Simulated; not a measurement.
**C2H4Cl2Ge: single points with varied inputs**

Aim: run C2H4Cl2Ge under a spread of inputs, and see what each costs and gives.

Computed with an electronic-structure code, Gaussian basis. Level: the settings change from run to run.

## Step 1: The molecule

The structure was relaxed beforehand with PBE0-D4 in a triple-zeta def2 set.

SMILES `C=[CH][GeH]([Cl])[Cl]`, 9 atoms, charge 0, spin multiplicity 1.

Atoms are counted from 1 here; the program's logs count them from 0.

Bond lengths: C1–C2 1.326 Å, C1–H6 1.086 Å, C1–H7 1.085 Å, C2–Ge3 1.923 Å, C2–H8 1.087 Å, Ge3–Cl4 2.148 Å, Ge3–Cl5 2.146 Å, Ge3–H9 1.531 Å. Angles: C2–C1–H6 121.4°, C2–C1–H7 121.9°, H6–C1–H7 116.7°, C1–C2–Ge3 122.8°, C1–C2–H8 120.5°, Ge3–C2–H8 116.7°, C2–Ge3–Cl4 108.8°, C2–Ge3–Cl5 108.8°, C2–Ge3–H9 116.8°, Cl4–Ge3–Cl5 108.0°, Cl4–Ge3–H9 106.6°, Cl5–Ge3–H9 107.5°.

## Step 2: rPW86-PBE/STO-3G

Set apart from the defaults: unrestricted orbitals, rVV10 dispersion.

The input, in.yaml:

```yaml
crystal:
  periodic: [false, false, false]
  atoms:
    - {symbol: C, position_ang: [1.615235, -0.044807, -0.059890]}
    - {symbol: C, position_ang: [0.466787, -0.699743, 0.039154]}
    - {symbol: Ge, position_ang: [-1.231700, 0.191598, 0.176724]}
    - {symbol: Cl, position_ang: [-2.476371, -0.432005, -1.459688]}
    - {symbol: Cl, position_ang: [-0.916856, 2.307613, 0.001907]}
    - {symbol: H, position_ang: [2.561782, -0.571297, -0.138587]}
    - {symbol: H, position_ang: [1.657867, 1.039796, -0.070966]}
    - {symbol: H, position_ang: [0.448920, -1.786696, 0.038334]}
    - {symbol: H, position_ang: [-2.037263, -0.050958, 1.456012]}
basis:
  gaussian: {orbitals: STO-3G}
magnetization: {spin_polarized: true, initial_magnetization: 0}
hamiltonian: {xc: {name: rPW86-PBE}, dispersion: rvv10}
```

Started as:

```bash
dft run in.yaml --threads 4 --pin off --events-out ev --progress --plain --max-ram 10444MiB
```

What it wrote:

```text
Functional definition: rPW86-PBE+rVV10
  name "rPW86-PBE+rVV10"
  cite "Murray, Lee & Langreth, J. Chem. Theory Comput. 5, 2754 (2009) doi:10.1021/ct900365q"
  cite "Perdew, Burke & Ernzerhof, Phys. Rev. Lett. 77, 3865 (1996) doi:10.1103/PhysRevLett.77.3865"
  cite "Vydrov & Van Voorhis, J. Chem. Phys. 133, 244103 (2010) doi:10.1063/1.3521275"
  cite "Sabatini, Gorni & de Gironcoli, Phys. Rev. B 87, 041108(R) (2013) doi:10.1103/PhysRevB.87.041108"
  parent "pbe"
  exchange = rpw86_x
  correlation = pbe_c + rvv10(6.3, 0.0093)
570 factors; integrals over basis functions are off by at most 3.9e-5 eV
mean field evaluation 1: about -82267.7966 eV, gradient 3.6e2 eV
mean field evaluation 2: about -82421.8672 eV, gradient 8.3e1 eV
mean field evaluation 4: about -81887.1239 eV, gradient 1.1e2 eV
mean field evaluation 8: about -82767.4577 eV, gradient 4.9e1 eV
mean field evaluation 16: about -82789.7166 eV, gradient 1.1e-5 eV
mean field -82789.71663398 eV, -3042.4659694132 hartree, gradient 1.1e-5 eV, S^2 0.000000; 0 other end points of the search recorded, 0 dependent functions left out
reference -82789.71670766 eV, -3042.4659721210 hartree; 41, 41 occupied and 9, 9 virtual orbitals, 570 factors
Total energy: -82789.71670766 eV, -3042.4659721210 hartree
```

Wall time 3.4 s (4 threads of Arm Neoverse V2, shared host).

⟨S²⟩ 0.000.

## Step 3: r2SCANh/aug-cc-pVDZ

This run has unrestricted orbitals, atoms shaken by 0.03 Å, D3(BJ) dispersion, the search for lower states set to light.

The input, in.yaml:

```yaml
crystal:
  periodic: [false, false, false]
  atoms:
    - {symbol: C, position_ang: [1.671818, -0.045881, -0.041732]}
    - {symbol: C, position_ang: [0.447050, -0.691195, 0.039353]}
    - {symbol: Ge, position_ang: [-1.225189, 0.154994, 0.232072]}
    - {symbol: Cl, position_ang: [-2.458831, -0.381180, -1.454940]}
    - {symbol: Cl, position_ang: [-0.934761, 2.258155, -0.007732]}
    - {symbol: H, position_ang: [2.544154, -0.546540, -0.130647]}
    - {symbol: H, position_ang: [1.669024, 1.026895, -0.081228]}
    - {symbol: H, position_ang: [0.435869, -1.781678, 0.034867]}
    - {symbol: H, position_ang: [-2.036508, -0.042978, 1.459423]}
basis:
  gaussian: {orbitals: aug-cc-pVDZ}
magnetization: {spin_polarized: true, initial_magnetization: 0}
hamiltonian: {xc: {name: r2SCANh}, dispersion: d3bj}
scf: {lower_state_search: light}
output: {forces: true}
```

The command is unchanged.

What it wrote (excerpt; [...] marks lines left out):

```text
Warning: the engine holds no damping parameters fitted to this dispersion correction and functional, so the run takes those fitted to r2scanh beside the three-body term, which d3bj leaves out (hamiltonian.dispersion, under Limitations)
Functional definition: r2SCANh
  name "r2SCANh"
  cite "Bursch, Neugebauer, Ehlert & Grimme, J. Chem. Phys. 156, 134105 (2022) doi:10.1063/5.0086040"
  cite "Furness, Kaplan, Ning, Perdew & Sun, J. Phys. Chem. Lett. 11, 8208 (2020) doi:10.1021/acs.jpclett.0c02405"
  cite "Furness, Kaplan, Ning, Perdew & Sun, J. Phys. Chem. Lett. 11, 9248 (2020) doi:10.1021/acs.jpclett.0c03077"
  parent r2scan
[...]
1754 factors; integrals over basis functions are off by at most 9.4e-4 eV
[...]
mean field -83700.41711902 eV, -3075.9335949435 hartree, gradient 6.2e-5 eV, S^2 0.000000; 1 other end points of the search recorded, 0 dependent functions left out
[...]
reference -83700.41716125 eV, -3075.9335964956 hartree; 41, 41 occupied and 131, 131 virtual orbitals, 1754 factors
Total energy: -83700.49751170 eV, -3075.9365493202 hartree
Atom 0 at     1.671818    -0.045881    -0.041732 Å, force    -5.695471     0.380327     0.241066 eV/Å
Atom 1 at     0.447050    -0.691195     0.039353 Å, force     2.896419     0.468359     0.039679 eV/Å
Atom 2 at    -1.225189     0.154994     0.232072 Å, force    -0.005187     0.373569    -0.754913 eV/Å
Atom 3 at    -2.458831    -0.381180    -1.454940 Å, force    -0.181434    -0.235651    -0.104863 eV/Å
Atom 4 at    -0.934761     2.258155    -0.007732 Å, force     0.123359     0.584299     0.086097 eV/Å
Atom 5 at     2.544154    -0.546540    -0.130647 Å, force     3.033254    -1.839192    -0.280644 eV/Å
Atom 6 at     1.669024     1.026895    -0.081228 Å, force     0.209186     0.634274     0.104373 eV/Å
Atom 7 at     0.435869    -1.781678     0.034867 Å, force     0.008055    -0.153673     0.005493 eV/Å
Atom 8 at    -2.036508    -0.042978     1.459423 Å, force    -0.388180    -0.212311     0.663712 eV/Å
Dipole moment:     0.420526    -0.331465     0.340839 e Å
```

It took 14 s on 4 threads of Arm Neoverse V2, shared host; peak memory 0.88 GiB.

Largest force 5.713 eV/Å, dipole 3.05 D, ⟨S²⟩ 0.000.

## Step 4: B3LYP5/def2-TZVPD

Options: atoms shaken by 0.08 Å.

The input, in.yaml:

```yaml
crystal:
  periodic: [false, false, false]
  atoms:
    - {symbol: C, position_ang: [1.701510, -0.138573, -0.015542]}
    - {symbol: C, position_ang: [0.662327, -0.777924, -0.049824]}
    - {symbol: Ge, position_ang: [-1.164657, 0.198810, 0.184233]}
    - {symbol: Cl, position_ang: [-2.482082, -0.510386, -1.555891]}
    - {symbol: Cl, position_ang: [-0.824437, 2.115174, 0.009685]}
    - {symbol: H, position_ang: [2.530875, -0.481079, -0.143292]}
    - {symbol: H, position_ang: [1.762310, 1.082029, -0.293135]}
    - {symbol: H, position_ang: [0.407586, -1.839066, -0.025307]}
    - {symbol: H, position_ang: [-2.094698, -0.031249, 1.403251]}
basis:
  gaussian: {orbitals: def2-TZVPD}
hamiltonian: {xc: {name: B3LYP5}}
output: {forces: true}
```

Launched as before.

What it wrote (excerpt; [...] marks lines left out):

```text
Functional definition: B3LYP5
  name "B3LYP5"
  cite "Stephens, Devlin, Chabalowski & Frisch, J. Phys. Chem. 98, 11623 (1994) doi:10.1021/j100096a001"
  cite "Becke, Phys. Rev. A 38, 3098 (1988) doi:10.1103/PhysRevA.38.3098"
  cite "Lee, Yang & Parr, Phys. Rev. B 37, 785 (1988) doi:10.1103/PhysRevB.37.785"
  cite "Vosko, Wilk & Nusair, Can. J. Phys. 58, 1200 (1980) doi:10.1139/p80-159"
[...]
1558 factors; their error is unknown
[...]
mean field -83697.21272668 eV, -3075.8158356969 hartree, gradient 3.3e-5 eV, S^2 0.000000; 0 other end points of the search recorded, 0 dependent functions left out
[...]
reference -83697.21303991 eV, -3075.8158472081 hartree; 41, 41 occupied and 215, 215 virtual orbitals, 1558 factors
Total energy: -83697.21303991 eV, -3075.8158472081 hartree
Atom 0 at     1.701510    -0.138573    -0.015542 Å, force    -2.121998    10.646063    -0.870611 eV/Å
Atom 1 at     0.662327    -0.777924    -0.049824 Å, force    -9.232131    -3.230873     0.992728 eV/Å
Atom 2 at    -1.164657     0.198810     0.184233 Å, force    -0.464753    -5.472686    -0.744934 eV/Å
Atom 3 at    -2.482082    -0.510386    -1.555891 Å, force     0.609933     0.323712     0.798635 eV/Å
Atom 4 at    -0.824437     2.115174     0.009685 Å, force     0.743051     5.105182    -0.480101 eV/Å
Atom 5 at     2.530875    -0.481079    -0.143292 Å, force     9.699446    -4.264595    -0.983906 eV/Å
Atom 6 at     1.762310     1.082029    -0.293135 Å, force    -0.517433    -2.992442     1.402001 eV/Å
Atom 7 at     0.407586    -1.839066    -0.025307 Å, force     0.965299     0.049537    -0.010514 eV/Å
Atom 8 at    -2.094698    -0.031249     1.403251 Å, force     0.318586    -0.163899    -0.103299 eV/Å
Dipole moment:     0.489786    -0.068386     0.405920 e Å
```

Wall time 7 s (4 threads of Arm Neoverse V2, shared host); peak memory 0.93 GiB.

Largest force 10.890 eV/Å, dipole 3.07 D.

## Step 5: wB97X/def2-TZVPP

Options: atoms shaken by 0.03 Å, high accuracy.

The input, in.yaml:

```yaml
crystal:
  periodic: [false, false, false]
  atoms:
    - {symbol: C, position_ang: [1.608644, -0.031415, -0.042586]}
    - {symbol: C, position_ang: [0.473553, -0.679479, 0.064667]}
    - {symbol: Ge, position_ang: [-1.211975, 0.187675, 0.109276]}
    - {symbol: Cl, position_ang: [-2.463102, -0.445206, -1.432424]}
    - {symbol: Cl, position_ang: [-0.904410, 2.312676, -0.039692]}
    - {symbol: H, position_ang: [2.585325, -0.577124, -0.170623]}
    - {symbol: H, position_ang: [1.672299, 1.049148, -0.070290]}
    - {symbol: H, position_ang: [0.428387, -1.778966, 0.030252]}
    - {symbol: H, position_ang: [-2.038831, -0.052487, 1.442201]}
basis:
  gaussian: {orbitals: def2-TZVPP}
hamiltonian: {xc: {name: wB97X}}
accuracy: high
```

Launched as before.

What it wrote (excerpt; [...] marks lines left out):

```text
Functional definition: wB97X
  name "wB97X"
  cite "Chai & Head-Gordon, J. Chem. Phys. 128, 084106 (2008) doi:10.1063/1.2834918"
  cite "Becke, J. Chem. Phys. 107, 8554 (1997) doi:10.1063/1.475007"
[...]
  # The coefficients of nought are those of the uniform gas.
[...]
      + exact_x_lr(omega)
[...]
      + integral(e_c_pw_opposite_spin*poly(b97_u_opposite, 1, cos1, cos2, cos3, cos4))
4134 factors; integrals over basis functions are off by at most 9.3e-8 eV
527 factors; integrals over basis functions are off by at most 2.8e-9 eV
[...]
mean field -83706.61858301 eV, -3076.1614945419 hartree, gradient 7.3e-8 eV, S^2 0.000000; 0 other end points of the search recorded, 0 dependent functions left out
reference -83706.61857982 eV, -3076.1614944243 hartree; 41, 41 occupied and 209, 209 virtual orbitals, 4134 factors
Total energy: -83706.61857982 eV, -3076.1614944243 hartree
```

Run time: 33 s. Hardware: 4 threads of Arm Neoverse V2, shared host; peak memory 2.3 GiB.

## Step 6: B3LYP5/def2-SVP

Set apart from the defaults: finite nuclei, relativity set to none.

The input, in.yaml:

```yaml
crystal:
  periodic: [false, false, false]
  atoms:
    - {symbol: C, position_ang: [1.615235, -0.044807, -0.059890]}
    - {symbol: C, position_ang: [0.466787, -0.699743, 0.039154]}
    - {symbol: Ge, position_ang: [-1.231700, 0.191598, 0.176724]}
    - {symbol: Cl, position_ang: [-2.476371, -0.432005, -1.459688]}
    - {symbol: Cl, position_ang: [-0.916856, 2.307613, 0.001907]}
    - {symbol: H, position_ang: [2.561782, -0.571297, -0.138587]}
    - {symbol: H, position_ang: [1.657867, 1.039796, -0.070966]}
    - {symbol: H, position_ang: [0.448920, -1.786696, 0.038334]}
    - {symbol: H, position_ang: [-2.037263, -0.050958, 1.456012]}
basis:
  gaussian: {orbitals: def2-SVP, nuclear_model: gaussian}
hamiltonian: {xc: {name: B3LYP5}, pseudopotentials: {relativity: none}}
```

Launched as before.

What it wrote (excerpt; [...] marks lines left out):

```text
Functional definition: B3LYP5
  name "B3LYP5"
  cite "Stephens, Devlin, Chabalowski & Frisch, J. Phys. Chem. 98, 11623 (1994) doi:10.1021/j100096a001"
  cite "Becke, Phys. Rev. A 38, 3098 (1988) doi:10.1103/PhysRevA.38.3098"
  cite "Lee, Yang & Parr, Phys. Rev. B 37, 785 (1988) doi:10.1103/PhysRevB.37.785"
  cite "Vosko, Wilk & Nusair, Can. J. Phys. 58, 1200 (1980) doi:10.1139/p80-159"
[...]
1131 factors; integrals over basis functions are off by at most 1.7e-3 eV
[...]
mean field -83681.04259163 eV, -3075.2215941945 hartree, gradient 4.6e-5 eV, S^2 0.000000; 0 other end points of the search recorded, 0 dependent functions left out
reference -83681.04283814 eV, -3075.2216032536 hartree; 41, 41 occupied and 75, 75 virtual orbitals, 1131 factors
Total energy: -83681.04283814 eV, -3075.2216032536 hartree
```

Wall time 1.4 s (4 threads of Arm Neoverse V2, shared host).

[end of part 1 of 2]
